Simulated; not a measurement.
# Li2ZrN2: properties of a relaxed candidate, part 3 of 3

The task, for Li2ZrN2: compute bands, density of states and charges, tighten the relaxation, test it by its phonons and get the carriers' masses.

DFT PBE, scalar-relativistic, plane waves, PAW. Earlier steps stand in the parts before.

**7. Eigenvalues a small step from each edge**

File input.yaml:

```yaml
crystal:
  lattice:
    - [3.2863257362, 0.0, 0.0]
    - [-1.6431628681, 2.8460415727, 0.0]
    - [0.0, 0.0, 5.4675356845]
  atoms:
    - { symbol: Li, position: [0.6666666667, 0.3333333333, 0.3822173075] }
    - { symbol: Li, position: [0.3333333333, 0.6666666667, 0.6177826925] }
    - { symbol: Zr, position: [0.0, 0.0, 0.0] }
    - { symbol: "N", position: [0.6666666667, 0.3333333333, 0.7773438391] }
    - { symbol: "N", position: [0.3333333333, 0.6666666667, 0.2226561609] }
basis:
  ecutwfc: 420
kpoints:
  mp_grid: { grid: [12, 12, 6] }
hamiltonian:
  xc: pbe
scf:
  occupations: { method: gaussian, width: 0.02 }
output:
  forces: false
  stress: false
  eigenvalues: true
  eigenstates:
    kpoints:
      - [0.0, 0.0, 0.0]
      - [0.0104607, -0.00523035, 0.0]
      - [-0.0104607, 0.00523035, 0.0]
      - [0.0, 0.009059232, 0.0]
      - [0.0, -0.009059232, 0.0]
      - [0.0, 0.0, 0.017403707]
      - [0.0, 0.0, -0.017403707]
      - [0.007396832, 0.002707428, 0.0]
      - [-0.007396832, -0.002707428, 0.0]
      - [0.007396832, -0.003698416, 0.012306279]
      - [-0.007396832, 0.003698416, -0.012306279]
      - [0.0, 0.006405844, 0.012306279]
      - [0.0, -0.006405844, -0.012306279]
      - [0.006039488, 0.002210606, 0.010048035]
      - [-0.006039488, -0.002210606, -0.010048035]
      - [0.0, 0.5, 0.5]
      - [0.0104607, 0.49476965, 0.5]
      - [-0.0104607, 0.50523035, 0.5]
      - [0.0, 0.509059232, 0.5]
      - [0.0, 0.490940768, 0.5]
      - [0.0, 0.5, 0.517403707]
      - [0.0, 0.5, 0.482596293]
      - [0.007396832, 0.502707428, 0.5]
      - [-0.007396832, 0.497292572, 0.5]
      - [0.007396832, 0.496301584, 0.512306279]
      - [-0.007396832, 0.503698416, 0.487693721]
      - [0.0, 0.506405844, 0.512306279]
      - [0.0, 0.493594156, 0.487693721]
      - [0.006039488, 0.502210606, 0.510048035]
      - [-0.006039488, 0.497789394, 0.489951965]
    e_range: [-3.214766, 3.214766]
checkpoint:
  read: start.run
  write: ck
  compress: false
  write_wavefunctions: false
  write_every: 100000
```

On the command line:

```bash
> dft run input.yaml --threads 1 --pin off --max-ram 2560MiB --backend cpu --events-out ev --progress --plain --runs-dir out
```

Standard output:

```text
Warning: checkpoint.read: basis.xc_grid differs: saved 2, current 1 (points along each axis for each point of the dense box; where the key is left out runs that use forces, runs that use the stress, dielectric runs by a finite field, finite-displacement phonons, runs of phonons.displacement_patterns under a GGA or a meta-GGA, phonons by method: dfpt, dielectric runs by the response, runs on support functions, runs on PAW files under a meta-GGA or a hybrid on one, runs at kind: all_electron or under a hybrid on a GGA, runs under a text's formulas of a gradient, and runs on PAW files that evaluate rPW86 or Becke's exchange or LYP's correlation can take a finer level, which can go by the root key accuracy; a number is taken as typed: the saved number, typed, holds this deck to the state's level, where the deck is accepted there); the SCF iterates at this deck's level from the saved density; a trajectory continued from that state goes on on another energy surface; basis.xc_grid: 2, typed and accepted, keeps it on the saved one
Warning: RAYON_NUM_THREADS=1 ignored (pool sized by the plan → 1); use --threads N
Engine: dft, x86_64-unknown-linux-gnu
Pseudopotentials: kind: paw
Pseudopotential: Li, paw, valence charge 3, recommended cutoff 420 eV (normal), Li.paw
Pseudopotential: Zr, paw, valence charge 12, recommended cutoff 420 eV (normal), Zr.paw
Pseudopotential: N, paw, valence charge 5, recommended cutoff 420 eV (normal), N.paw
Functional definition: PBE
  parameter kappa = 0.804
  parameter beta = 0.06672455060314922
  exchange = pbe_x(kappa = kappa, mu = beta*pi^2/3)
  correlation = pbe_c(beta = beta)
Crystal: 5 atoms, lattice volume = 51.138 Å³
Basis set: ecut = 420 eV, 1003 PW (Γ)
Bands: 19, of which v1, the nominal top of the filled ones, is band 14 counted from 1 (13 counted from 0)
Symmetry: 12 space group operations
Space group: P-3m1 (ITA 164), of the structure as read, at distance tolerance 3.7e-5 Å
k-points: 100 of 864
Non-local potential: Li, projectors of the file, l = 0: 3, l = 1: 2, l = 2: 1
Non-local potential: Zr, projectors of the file, l = 0: 3, l = 1: 2, l = 2: 2, l = 3: 2
Non-local potential: N, projectors of the file, l = 0: 2, l = 1: 2, l = 2: 1
PAW form: soft (Blöchl's): semilocal exchange-correlation on the pseudo side does not see the compensation charge
PAW one-centre angular grid: Li, 110 points (default); XC on 64 Gauss nodes
PAW one-centre angular grid: Zr, 590 points (default); XC on 64 Gauss nodes
PAW one-centre angular grid: N, 110 points (default); XC on 64 Gauss nodes
Initial density: read from a saved state, or passed on in memory by an earlier SCF of this step, an earlier step, the calling program or the single point that the run made first
Initial wavefunctions: pseudopotential atomic-orbital guess
Functional: x = pbe(κ = 0.804, μ = 0.2195149727645171), c = pbe(β = 0.06672455060314922)
iter 1 solved again at ethr=3.80e-8 eV; its pass at ethr=3.10e-3 eV (dr2=1.06e-5 eV) is discarded
SCF iter   1: F=—  HF=-5366.910343 eV  |F-HF|=—  |Δ(HF+E_count)|=         —  Δρ=4.35e-6  dr2=4.61e-9  ethr=3.80e-8  ⟨swp⟩=3.0  Hψ=14122  notcnv=0
preconditioner: auto → none  [insulator: Δε(μ)=1.715 eV  Ē_g=9.670 eV  σ=0.020 eV  W_gap=1.00  n_scr=10 (ndim 8)  ℏωp=20.8 eV  f_vac=0.000  D(μ)=0.00/eV (n_scr^D=0)  ε∞_Penn≈5.6]
iter 2 did not close the SCF: its close was put off for the readings that it lacked (scf_convergence_deferred on its scf_iter line)
SCF iter   2: F=-5366.910343 eV  HF=-5366.910343 eV  |F-HF|=1.91e-9  |Δ(HF+E_count)|=   8.09e-9  Δρ=2.20e-6  dr2=8.50e-10  ethr=1.65e-11  ⟨swp⟩=3.3  Hψ=3676  notcnv=0
iter 3 did not close the SCF: its close was put off for the readings that it lacked (scf_convergence_deferred on its scf_iter line)
SCF iter   3: F=-5366.910343 eV  HF=-5366.910343 eV  |F-HF|=3.91e-11  |Δ(HF+E_count)|=   2.05e-9  Δρ=4.62e-7  dr2=1.59e-10  ethr=3.04e-12  ⟨swp⟩=2.0  Hψ=3166  notcnv=0
iter 4 did not close the SCF: its close was put off for the readings that it lacked (scf_convergence_deferred on its scf_iter line)
SCF iter   4: F=-5366.910343 eV  HF=-5366.910343 eV  |F-HF|=9.09e-13  |Δ(HF+E_count)|=  4.18e-11  Δρ=1.04e-7  dr2=2.79e-12  ethr=1.00e-12  ⟨swp⟩=2.0  Hψ=2446  notcnv=0
iter 5 did not close the SCF: its close was put off for the readings that it lacked (scf_convergence_deferred on its scf_iter line)
SCF iter   5: F=-5366.910343 eV  HF=-5366.910343 eV  |F-HF|=0.00e0  |Δ(HF+E_count)|=  9.09e-13  Δρ=2.47e-8  dr2=1.78e-13  ethr=1.00e-12  ⟨swp⟩=1.0  Hψ=1900  notcnv=0
SCF iter   6: F=-5366.910343 eV  HF=-5366.910343 eV  |F-HF|=0.00e0  |Δ(HF+E_count)|=  9.09e-13  Δρ=4.40e-9  dr2=6.43e-15  ethr=1.00e-12  ⟨swp⟩=1.0  Hψ=4200  notcnv=0
SCF 1 converged in 6 iterations: F = -5366.910343 eV  dr2 = 6.43e-15
NSCF: frozen V_eff on 30 k-points
SCF converged after 6 iterations
Free energy (F): -5366.910343 eV
Harris-Foulkes:  -5366.910343 eV  (|F-HF|=0.00e0)
Internal energy: -5366.910343 eV  (E = F + TS)
E sigma→0 (E₀):  -5366.910343 eV
Fermi energy:    10.325004 eV
--- Per-component energies (eV) ---
  E_band       = -241.554185
  E_kinetic    = 642.132776
  E_local      = -1332.304211  (includes V_loc(G=0)·N_el)
  E_nonlocal   = 101.137438
  E_hartree    = 432.824694
  E_xc         = -307.154524
  E_vxc        = -376.421785  (∫ρ·V_xc dr)
  E_paw        = -3248.945010  (= ΣΔE_a)
  E_vpaw       = -141.748017  (= ΣTr[D̂ρ^β])
  E_aug_tail   = 0.000228  (compensation charges beyond the density's cutoff)
  E_ewald      = -1654.601734
  E_smearing   = -0.000000  (= −TS)
  E_closure    = 0.000000  (closes the sum)
  Σ components = -5366.910343   (vs F -5366.910343, Δ=0.00e0)
--- Band table (eV; the first three rows and the last of 100) ---
  k-point 0: bands = ["-38.5525", "-34.8955", "-34.7273", "-16.7824", "-16.2884", "-16.2884", "-3.9553", "-2.4177", "4.9575", "6.7390", "6.7390", "9.0917", "9.4677", "9.4677", "12.4082", "12.4082", "13.0341", "14.3103", "16.1482"]
  k-point 1: bands = ["-38.5525", "-34.8959", "-34.7270", "-16.7824", "-16.2884", "-16.2884", "-3.9366", "-2.4549", "5.1368", "6.7563", "6.7563", "8.7294", "9.4180", "9.4180", "12.3906", "12.3906", "13.1911", "14.5726", "16.2860"]
  k-point 2: bands = ["-38.5524", "-34.8968", "-34.7262", "-16.7823", "-16.2884", "-16.2884", "-3.8964", "-2.5311", "5.6009", "6.7923", "6.7923", "7.9639", "9.3200", "9.3200", "12.3553", "12.3553", "13.4505", "15.2585", "16.5863"]
  k-point 99: bands = ["-38.4615", "-34.8035", "-34.8035", "-16.8208", "-16.8208", "-16.5771", "-2.8004", "-2.8004", "6.3074", "6.3074", "6.7209", "7.3055", "7.5445", "7.5445", "13.0665", "13.5371", "13.5371", "15.4021", "17.3800"]
```

It took 12 s on 1 thread of Intel Xeon at 2.50GHz (Skylake/Cascade Lake), shared host; peak memory 0.39 GiB.

The search puts the valence top at k = (0.000, 0.000, 0.000) and the conduction bottom at (0.000, 0.500, 0.500), 1.71 eV apart.

Effective masses from the curvature, by central differences over 0.02 1/Å, in electron masses along Cartesian directions (n/a: flat, of the wrong sign, or not an extremum):

```csv
carrier,band,x,y,z,[110],[101],[011],[111]
hole,14,0.62,0.62,2.57,0.62,1.08,1.43,0.73
hole,13,0.25,0.25,2.57,0.25,0.45,0.40,0.38
electron,15,0.33,1.55,2.54,0.54,0.58,2.53,0.78
```

Spin-orbit coupling is left out. With atoms this heavy it can split or remix the bands at the edges, so these masses can change.

**8. Summary of results**

This closing draws on all 3 parts.

```
                                                quantity                                         value
                                                     gap                 1.71 eV, indirect on the path
                                           Bader charges                 Li +0.84, Zr +2.19, N -1.93 e
highest frequency on the q mesh (Γ without the LO field)                                      640 cm⁻¹
                                       zero-point energy                                 74.7 meV/atom
                                      S and C_V at 300 K                        1.81 and 2.18 k_B/atom
                                       gap over the zone                             1.71 eV, indirect
           valence top, conduction bottom (fractional k)  (0.000, 0.000, 0.000), (0.000, 0.500, 0.500)
                                             hole masses  0.25 to 2.57 m0 along the directions sampled
                                         electron masses  0.33 to 2.54 m0 along the directions sampled
```

What this shows: The gap is 1.71 eV, with the valence top at Γ and the conduction bottom at L on the path. Of the projected weight, the top eV of the valence band is N 2p (92 %), and the lowest eV of the conduction band Zr 4d (69 %) and N 2p (24 %). Bader charges of up to 2.2 e point to polar bonding. On the 3×3×1 q mesh all modes are real. The q mesh is coarse, so values between its points are rough. At 300 K the heat capacity has reached 73 % of the Dulong–Petit value: stiff, high modes are still partly frozen out. Electron masses come out at 0.33 to 2.54 and hole masses at 0.25 to 2.57 m0. These cover the sampled directions only.
